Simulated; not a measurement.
# TlI: stress in a strained cell

TlI is deformed so: equal xx and yy strain of -1 %. What stress and forces result, by LAPW, PAW and all-electron datasets made for the crystal?

Program: an electronic-structure code. Level of theory: DFT LDA, scalar-relativistic. These are calculated values, not measurements.

**1. Starting point**

Symmetry: Pm-3m, No. 221, cubic system. The conventional cell has a = 4.198 Å, b = 4.198 Å, c = 4.198 Å, α = 90.00°, β = 90.00°, γ = 90.00°. Tl (site symmetry m-3m) is surrounded by 8 I at 3.64 Å. I (site symmetry m-3m) is surrounded by 8 Tl at 3.64 Å.

As a file:

```cif
data_structure
_symmetry_space_group_name_H-M 'P 1'
_symmetry_Int_Tables_number 1
_cell_length_a 4.1980
_cell_length_b 4.1980
_cell_length_c 4.1980
_cell_angle_alpha 90.000
_cell_angle_beta 90.000
_cell_angle_gamma 90.000
_cell_volume 73.98
loop_
_atom_site_label
_atom_site_type_symbol
_atom_site_fract_x
_atom_site_fract_y
_atom_site_fract_z
_atom_site_occupancy
Tl1 Tl 0.00000 0.00000 0.00000 1
I1 I 0.50000 0.50000 0.50000 1
```

Atoms are numbered in the order of the input: Tl1, I2.

**2. After the deformation**

Space group Pm-3m before, P4/mmm after.

**3. Full-potential LAPW**

input.yaml

```yaml
crystal:
  lattice:
    - [4.15602, 0.0, 0.0]
    - [0.0, 4.15602, 0.0]
    - [0.0, 0.0, 4.198]
  atoms:
    - { symbol: Tl, position: [0.0, 0.0, 0.0] }
    - { symbol: I, position: [0.5, 0.5, 0.5] }
kpoints:
  mp_grid: { grid: [6, 6, 6] }
  band_path:
    path:
      - [0.0, 0.0, 0.0]
      - [0.0, 0.5, 0.0]
      - [0.5, 0.5, 0.0]
      - [0.0, 0.0, 0.0]
      - [0.0, 0.0, 0.5]
      - [0.0, 0.5, 0.5]
      - [0.5, 0.5, 0.5]
      - [0.0, 0.0, 0.5]
      - [0.0, 0.5, 0.0]
    npoints: 5
scf:
  occupations: { method: fermi_dirac, width: 0.03 }
hamiltonian:
  xc: lda
  pseudopotentials: { kind: all_electron, lapw: { basis_error: 0.0005 } }
output:
  forces: true
  stress: true
  eigenvalues: true
```

On the command line:

```
> dft run input.yaml --threads 1 --pin off --max-ram 3072MiB --backend cpu --events-out ev --progress --plain --runs-dir out
```

What it wrote, cut to the lines that bear on the results:

```text
LAPW: plane waves up to 6.101 Å⁻¹, error target 5.0e-4 eV per atom; small_component_spin mean_spin; I in spheres of 1.734 Å, 25 of its electrons in bands, Dirac shells []; Tl in spheres of 1.877 Å, 35 of its electrons in bands, Dirac shells []
[...]
Pseudopotentials: kind: all_electron
Pseudopotential: Tl, LAPW, valence charge 35, Koelling and Harmon's equation, gaussian nucleus
Pseudopotential: I, LAPW, valence charge 25, Koelling and Harmon's equation, gaussian nucleus
Functional definition: SPW92
[...]
Crystal: 2 atoms, lattice volume = 72.510 Å³
Basis set: ecut = 141.80707368348533 eV, 257 PW (Γ), exchange–correlation at level 2
Bands: 36, of which v1, the nominal top of the filled ones, is band 30 counted from 1 (29 counted from 0)
Symmetry: 16 space group operations
Space group: P4/mmm (ITA 123), of the structure as read, at distance tolerance 4.2e-5 Å
k-points: 40 of 216
[...]
SCF iter   1: F=—  HF=-743965.059709 eV  |F-HF|=—  |Δ(HF+E_count)|=         —  Δρ=1.06e-2  dr2=2.71e-1  ethr=4.52e-4  ⟨swp⟩=2.8  Hψ=8835  notcnv=0
[...]
SCF iter   9: F=-743964.924620 eV  HF=-743964.924620 eV  |F-HF|=1.86e-9  |Δ(HF+E_count)|=   1.58e-8  Δρ=2.19e-6  dr2=4.95e-9  ethr=1.40e-10  ⟨swp⟩=2.0  Hψ=4280  notcnv=0
[...]
NSCF: frozen V_eff on 41 k-points
SCF converged after 9 iterations
Free energy (F): -743964.924620 eV
[...]
E sigma→0 (E₀):  -743964.924620 eV
Fermi energy:    9.844396 eV
[...]
--- Forces (eV/Å), atoms counted from 1 ---
  atom   1  Tl    -0.00000000     0.00000000     0.00000000
  atom   2  I     -0.00000000     0.00000000     0.00000000
[...]
--- Stress (GPa, compression-positive) ---
       -1.697438       0.000000       0.000000
        0.000000      -1.697438       0.000000
        0.000000       0.000000      -1.941448
  P = ⅓ Tr σ = -1.7788 GPa (-17.788 kbar)
--- Band table (eV; the first three rows and the last of 40) ---
[...]
```

Wall time 13 s (1 thread of Intel Xeon Platinum 8488C (Sapphire Rapids), shared host); peak memory 0.38 GiB.

In short: pressure -1.78 GPa; gap 1.38 eV.

**4. Frozen-core PAW**

input.yaml

```yaml
crystal:
  lattice:
    - [4.15602, 0.0, 0.0]
    - [0.0, 4.15602, 0.0]
    - [0.0, 0.0, 4.198]
  atoms:
    - { symbol: Tl, position: [0.0, 0.0, 0.0] }
    - { symbol: I, position: [0.5, 0.5, 0.5] }
kpoints:
  mp_grid: { grid: [6, 6, 6] }
scf:
  occupations: { method: fermi_dirac, width: 0.03 }
hamiltonian:
  xc: lda
  pseudopotentials: { kind: paw }
output:
  forces: true
  stress: true
  eigenvalues: true
  efg: { contact_densities: true }
  write_density: true
  write_potential: true
  elf: true
  volumetric_format: npy
```

On the command line:

```
> dft run input.yaml --threads 1 --pin off --max-ram 3072MiB --backend cpu --events-out ev --progress --plain --runs-dir out
```

What it wrote, cut to the lines that bear on the results:

```text
I, Tl: output.efg is read without spin–orbit coupling, which moves field gradients at and beside such atoms by some per cent and up to a factor of two; PAW files take it under magnetization.noncollinear and magnetization.spin_orbit
[...]
Pseudopotentials: kind: paw
Pseudopotential: Tl, paw, valence charge 13, recommended cutoff 420 eV (normal)
Pseudopotential: I, paw, valence charge 17, recommended cutoff 420 eV (normal)
[... 1 set-up line as earlier in the session ...]
[...]
Crystal: 2 atoms, lattice volume = 72.510 Å³
Basis set: ecut = 420 eV, 1367 PW (Γ)
Bands: 19, of which v1, the nominal top of the filled ones, is band 15 counted from 1 (14 counted from 0)
[... 2 set-up lines as earlier in the session ...]
k-points: 40 of 216
[...]
  atom   1  Tl     0.00000000     0.00000000     0.00000000
  atom   2  I      0.00000000     0.00000000     0.00000000
[...]
--- Stress (GPa, compression-positive) ---
       -1.703587       0.000000       0.000000
        0.000000      -1.703587       0.000000
        0.000000       0.000000      -1.947950
  P = ⅓ Tr σ = -1.7850 GPa (-17.850 kbar)
--- PAW observables at the nuclei: V_zz in 10²¹ V/m², potentials from the cell's mean, atoms counted from 1 ---
  atom   1  Tl V_zz =    -0.207777   η = 0.0000   by run symmetry: allowed
            electrostatic potential = -17130.596521 V   contact ρ = 15225560.952479 e/Å³
  atom   2  I  V_zz =    +1.015584   η = 0.0000   by run symmetry: allowed
            electrostatic potential = -8889.665108 V   contact ρ = 1597662.621304 e/Å³
--- Band table (eV; the first three rows and the last of 40) ---
  k-point 0: bands = ["-37.5353", "-37.5349", "-37.5349", "-37.5326", "-37.5323", "-5.7875", "-4.0915", "-4.0841", "-3.9729", "-3.9728", "-3.9728", "1.5342", "5.0567", "5.1489", "5.1489", "11.7966", "11.8602", "12.5489", "12.6145"]
[...]
```

Run time: 4.6 s. Hardware: 1 thread of Intel Xeon Platinum 8488C (Sapphire Rapids), shared host; peak memory 0.47 GiB.

This run gives: pressure -1.79 GPa; gap on the k mesh 1.38 eV; Vzz Tl1 -0.21 (η = 0.00), I2 1.02 (η = 0.00) (10²¹ V/m²).

Density in a lattice plane of the grid's cell (edges 4.16 and 4.20 Å, at 0.000 of the third edge), which holds Tl.

Ten even steps from ' ' (0.03 e/Å³) to '@' (9.05 e/Å³):
```
%%##++--::..                          ..::--++##
++==--::..                              ..::--==
--::::..                                  ..::::
......                                      ....
                                                
                                                
                                                
                                                
                                                
                                                
                                                
                                                
                                                
                                                
                                                
......                                      ....
--::::..                                  ..::::
++==--::..                              ..::--==
%%##++--::..                          ..::--++##
@@%%**==::..                          ..::==**%%
```
Columns run along the first of these edges and rows up along the second, over one cell in 24 and 20 even steps from the bottom left corner. Atoms in the plane (fractional): Tl at (0.00, 0.00).

ELF in the same plane.

Ten even steps from ' ' (0.01) to '@' (0.43):
```
    ..==%%@@@@%%**==..      ..==**%%@@@@%%==..  
....--##@@@@%%##++--..      ..--++##%%@@@@##--..
++**%%@@@@@@##**==::..      ..::==**##@@@@@@%%**
@@@@@@@@%%##**==::..          ..::==**##%%@@@@@@
@@@@%%%%##**==--....          ....--==**##%%%%@@
######**++==::....              ....::==++**####
++++++==--::..                      ..::--==++++
::::::....            ......            ....::::
                    ..........                  
                  ..............                
                    ..........                  
::::::....            ......            ....::::
++++++==--::..                      ..::--==++++
######**++==::....              ....::==++**####
@@@@%%%%##**==--....          ....--==**##%%%%@@
@@@@@@@@%%##**==::..          ..::==**##%%@@@@@@
++**%%@@@@@@##**==::..      ..::==**##@@@@@@%%**
....--##@@@@%%##++--..      ..--++##%%@@@@##--..
    ..==%%@@@@%%**==..      ..==**%%@@@@%%==..  
++    --##@@@@%%##==..      ..==##%%@@@@##--    
```
Columns run along the first of these edges and rows up along the second, over one cell in 24 and 20 even steps from the bottom left corner. Atoms in the plane (fractional): Tl at (0.00, 0.00).

Both are smooth fields of the valence electrons: close to the nuclei they are not physical.

Maxima of ELF outside the ion cores: 0.74 beside I, off the lines to its neighbours, 1.3 Å from I.

**5. All-electron PAW on datasets made for the crystal**

input.yaml: that of step 4 with these lines changed.

```diff
@@ -14,3 +14,3 @@
   xc: lda
-  pseudopotentials: { kind: paw }
+  pseudopotentials: { kind: all_electron, datasets: crystal }
 output:
@@ -20,5 +20 @@
   efg: { contact_densities: true }
-  write_density: true
-  write_potential: true
-  elf: true
-  volumetric_format: npy
```

On the command line:

```
> dft run input.yaml --threads 1 --pin off --max-ram 3072MiB --backend cpu --events-out ev --progress --plain --runs-dir out
```

What it wrote:

```text
hamiltonian.pseudopotentials.datasets: crystal makes datasets for this crystal and solves the spheres of its atoms anew in each pass: cutoff 240.0 eV, the density's 960.0 eV; for an error of 0.50 meV an atom under PBE, 1.0 meV for the cell; an energy difference from a run of another recipe may be off by several times the error for the cell, under r2SCAN by more, where some 0.1 meV an atom stays at smaller errors; I in spheres of 1.376 Å, 7 of its electrons in bands, 10 on its site; Tl in spheres of 1.376 Å, 13 of its electrons in bands; only band paths and densities of states list, in semicore columns, the levels of the semicore shells that are solved separately: 4d of I
I, Tl: output.efg is read without spin–orbit coupling, which moves field gradients at and beside such atoms by some per cent and up to a factor of two; PAW files take it under magnetization.noncollinear and magnetization.spin_orbit
Engine: dft
[... 1 set-up line as earlier in the session ...]
Pseudopotential: Tl, paw, valence charge 13, recommended cutoff 240 eV (normal), Koelling and Harmon's equation, gaussian nucleus
Pseudopotential: I, paw, valence charge 17, recommended cutoff 240 eV (normal), Koelling and Harmon's equation, gaussian nucleus
[... 1 set-up line as earlier in the session ...]
  exchange = slater_x
  correlation = pw_c
Crystal: 2 atoms, lattice volume = 72.510 Å³
Basis set: ecut = 240 eV, 619 PW (Γ)
Bands: 14, of which v1, the nominal top of the filled ones, is band 10 counted from 1 (9 counted from 0)
[... 2 set-up lines as earlier in the session ...]
k-points: 40 of 216
Non-local potential: Tl, projectors of the file, l = 0: 1, l = 1: 1, l = 2: 2
Non-local potential: I, projectors of the file, l = 0: 1, l = 1: 1
PAW form: soft (Blöchl's): semilocal exchange-correlation on the pseudo side does not see the compensation charge
PAW one-centre angular grid: Tl, 590 points (default); XC on its mesh's 1811 points in the sphere
PAW one-centre angular grid: I, 110 points (default); XC on its mesh's 1859 points in the sphere
Initial density: superposition of atomic densities (neutral atoms: chi_scale 0, normalization atom)
Initial wavefunctions: pseudopotential atomic-orbital guess
Functional: x = slater, c = lda
iter 1 solved again at ethr=2.38e-3 eV; its pass at ethr=1.00e-1 eV (dr2=4.76e-1 eV) is discarded
SCF iter   1: F=—  HF=-743965.096583 eV  |F-HF|=—  |Δ(HF+E_count)|=         —  Δρ=1.31e-2  dr2=4.35e-1  ethr=2.38e-3  ⟨swp⟩=4.5  Hψ=3142  notcnv=0
preconditioner: auto → Resta (q_TF=auto, 2.201 Å⁻¹)  ε∞=3.7  [insulator: Δε(μ)=1.772 eV  Ē_g=11.915 eV  σ=0.030 eV  W_gap=1.00  n_scr=18 (ndim 8)  ℏωp=19.5 eV  f_vac=0.000  D(μ)=0.00/eV (n_scr^D=0)  ε∞_Penn≈3.7]
SCF iter   2: F=—  HF=-743964.964773 eV  |F-HF|=—  |Δ(HF+E_count)|=   1.32e-1  Δρ=6.01e-3  dr2=8.89e-2  ethr=2.18e-3  ⟨swp⟩=3.0  Hψ=1254  notcnv=0
iter 3 solved again at ethr=2.11e-5 eV; its pass at ethr=4.45e-4 eV (dr2=4.22e-3 eV) is discarded
SCF iter   3: F=—  HF=-743964.926959 eV  |F-HF|=—  |Δ(HF+E_count)|=   3.78e-2  Δρ=2.05e-3  dr2=4.18e-3  ethr=2.11e-5  ⟨swp⟩=2.0  Hψ=2633  notcnv=0  defer=1
SCF iter   4: F=—  HF=-743964.925073 eV  |F-HF|=—  |Δ(HF+E_count)|=   1.89e-3  Δρ=1.05e-3  dr2=1.02e-3  ethr=2.09e-5  ⟨swp⟩=2.0  Hψ=973  notcnv=0  defer=1
SCF iter   5: F=—  HF=-743964.924763 eV  |F-HF|=—  |Δ(HF+E_count)|=   3.11e-4  Δρ=1.65e-4  dr2=1.86e-5  ethr=5.10e-6  ⟨swp⟩=3.0  Hψ=1428  notcnv=0  defer=1
SCF iter   6: F=—  HF=-743964.924760 eV  |F-HF|=—  |Δ(HF+E_count)|=   3.28e-6  Δρ=2.98e-5  dr2=4.37e-7  ethr=9.30e-8  ⟨swp⟩=3.0  Hψ=1321  notcnv=0  defer=1
SCF iter   7: F=—  HF=-743964.924760 eV  |F-HF|=—  |Δ(HF+E_count)|=   4.65e-7  Δρ=1.28e-5  dr2=8.69e-8  ethr=2.19e-9  ⟨swp⟩=3.0  Hψ=1300  notcnv=0
SCF iter   8: F=-743964.924760 eV  HF=-743964.924760 eV  |F-HF|=9.31e-9  |Δ(HF+E_count)|=   3.50e-8  Δρ=2.94e-6  dr2=7.25e-9  ethr=4.34e-10  ⟨swp⟩=3.0  Hψ=1081  notcnv=0
SCF 1 converged in 8 iterations: F = -743964.924760 eV  dr2 = 7.25e-9
  Residual-converged pass: ⟨swp⟩=3.0  Hψ=1178  notcnv=0  max |occ|·‖R‖ = 5.2e-6 eV (tolerance 5.3e-6 eV)  dr2=7.60e-9  dr2_onsite=9.69e-9  max |Δocc| = 4.7e-17
SCF converged after 8 iterations
Free energy (F): -743964.924760 eV
Harris-Foulkes:  -743964.924760 eV  (|F-HF|=9.31e-9)
Internal energy: -743964.924760 eV  (E = F + TS)
E sigma→0 (E₀):  -743964.924760 eV
Past the cutoff: the bands carry plane waves up to 1.75 times it, of which those up to 1.5 times it add -0.000363 eV an atom, each by itself; the spheres take 0.000688 eV an atom off the energy for waves past 1.75 times it
By the cutoff:   a pressure is off by up to 0.008 GPa (1.2 times the spheres' own share and the shells' term, over an atom's volume, and 0.004 GPa: a bound that held against runs at twice the plane waves)
Past the cutoffs: a stress includes 0.0009 GPa for waves and charges beyond them, in addition to the slope of what the spheres take
In the spheres:  the bands' charges fall short by 3.4e-6 e at most (sound up to 1e-3), those of shells solved beside the bands by 1.8e-7 e (sound up to 5e-4)
Fermi energy:    9.844382 eV
--- Per-component energies (eV) ---
  The terms above E_closure are by the made datasets' own strengths, without shells solved beside the bands.
--- Forces (eV/Å), atoms counted from 1 ---
  atom   1  Tl    -0.00000000     0.00000000     0.00000000
  atom   2  I      0.00000000    -0.00000000     0.00000000
  max |Σ_I F_I| component: 2.08e-29 eV/Å
--- Stress (GPa, compression-positive) ---
       -1.698318       0.000000       0.000000
        0.000000      -1.698318       0.000000
        0.000000       0.000000      -1.942287
  P = ⅓ Tr σ = -1.7796 GPa (-17.796 kbar)
  It holds what live shells' own plane waves past their cutoff add
--- PAW observables at the nuclei: V_zz in 10²¹ V/m², potentials from the cell's mean, atoms counted from 1 ---
  atom   1  Tl V_zz =    -0.216629   η = 0.0000   by run symmetry: allowed
            electrostatic potential = -17123.996175 V   contact ρ = 15215057.804831 e/Å³
  atom   2  I  V_zz =    +1.031811   η = 0.0000   by run symmetry: allowed
            electrostatic potential = -8885.356321 V   contact ρ = 1597432.782571 e/Å³
--- Band table (eV; the first three rows and the last of 40) ---
  k-point 0: bands = ["-2.8394", "-1.1440", "-1.1369", "-1.0257", "-1.0257", "-1.0256", "4.4875", "8.0082", "8.1004", "8.1004", "14.7470", "14.8106"]
  k-point 1: bands = ["-2.7557", "-1.1423", "-1.1149", "-1.0362", "-1.0362", "-1.0248", "4.1827", "8.1169", "8.2395", "8.2395", "13.7643", "14.9687"]
  k-point 2: bands = ["-2.5732", "-1.1390", "-1.0720", "-1.0570", "-1.0570", "-1.0232", "3.5872", "8.5555", "8.5555", "8.5768", "11.8924", "14.1760"]
  k-point 39: bands = ["-1.9970", "-1.1257", "-1.1219", "-1.1219", "-0.9784", "-0.9770", "5.5756", "7.2594", "7.2594", "7.2969", "10.5161", "10.5161"]
```

Wall time 5.4 s (1 thread of Intel Xeon Platinum 8488C (Sapphire Rapids), shared host); peak memory 0.53 GiB.

Read from it: pressure -1.78 GPa; gap on the k mesh 1.38 eV; Vzz Tl1 -0.22 (η = 0.00), I2 1.03 (η = 0.00) (10²¹ V/m²).

**6. Stress and forces compared**

Stress (GPa, compression positive):

| method | xx | yy | zz | yz | xz | xy |
| --- | --- | --- | --- | --- | --- | --- |
| LAPW | -1.70 | -1.70 | -1.94 | 0.00 | 0.00 | 0.00 |
| PAW | -1.70 | -1.70 | -1.95 | 0.00 | 0.00 | 0.00 |
| crystal datasets | -1.70 | -1.70 | -1.94 | 0.00 | 0.00 | 0.00 |

| method | pressure (GPa) | gap on the k mesh (eV) | Vzz Tl1 (10²¹ V/m²) | Vzz I2 (10²¹ V/m²) | SCF cycles, all passes |
| --- | --- | --- | --- | --- | --- |
| LAPW | -1.78 | 1.38 | – | – | 9 |
| PAW | -1.79 | 1.38 | -0.21 | 1.02 | 6 |
| crystal datasets | -1.78 | 1.38 | -0.22 | 1.03 | 8 |

**7. Outcome**

| quantity | value |
| --- | --- |
| pressure | LAPW -1.78, PAW -1.79, crystal datasets -1.78 GPa |
| largest shear or deviatoric stress (LAPW) | 0.16 GPa |

**Reading.** The largest part of the stress beyond the pressure is 0.16 GPa in size, in the zz component; the atoms are carried along and not relaxed. No run of the undeformed cell stands beside it, so the pressure holds what the given cell had before the change. PAW: stress within 0.01 GPa of LAPW. Crystal datasets: stress within 0.01 GPa of LAPW. Spin-orbit coupling is left out, though the cell holds Tl; in elements this heavy it can shift bands and gaps by tenths of an eV.

The gaps are Kohn-Sham values of a semilocal functional, not quasiparticle or optical gaps. Such gaps usually fall short of the measured ones; spin-orbit coupling, left out here, narrows gaps with I, Tl, so the two errors partly cancel.
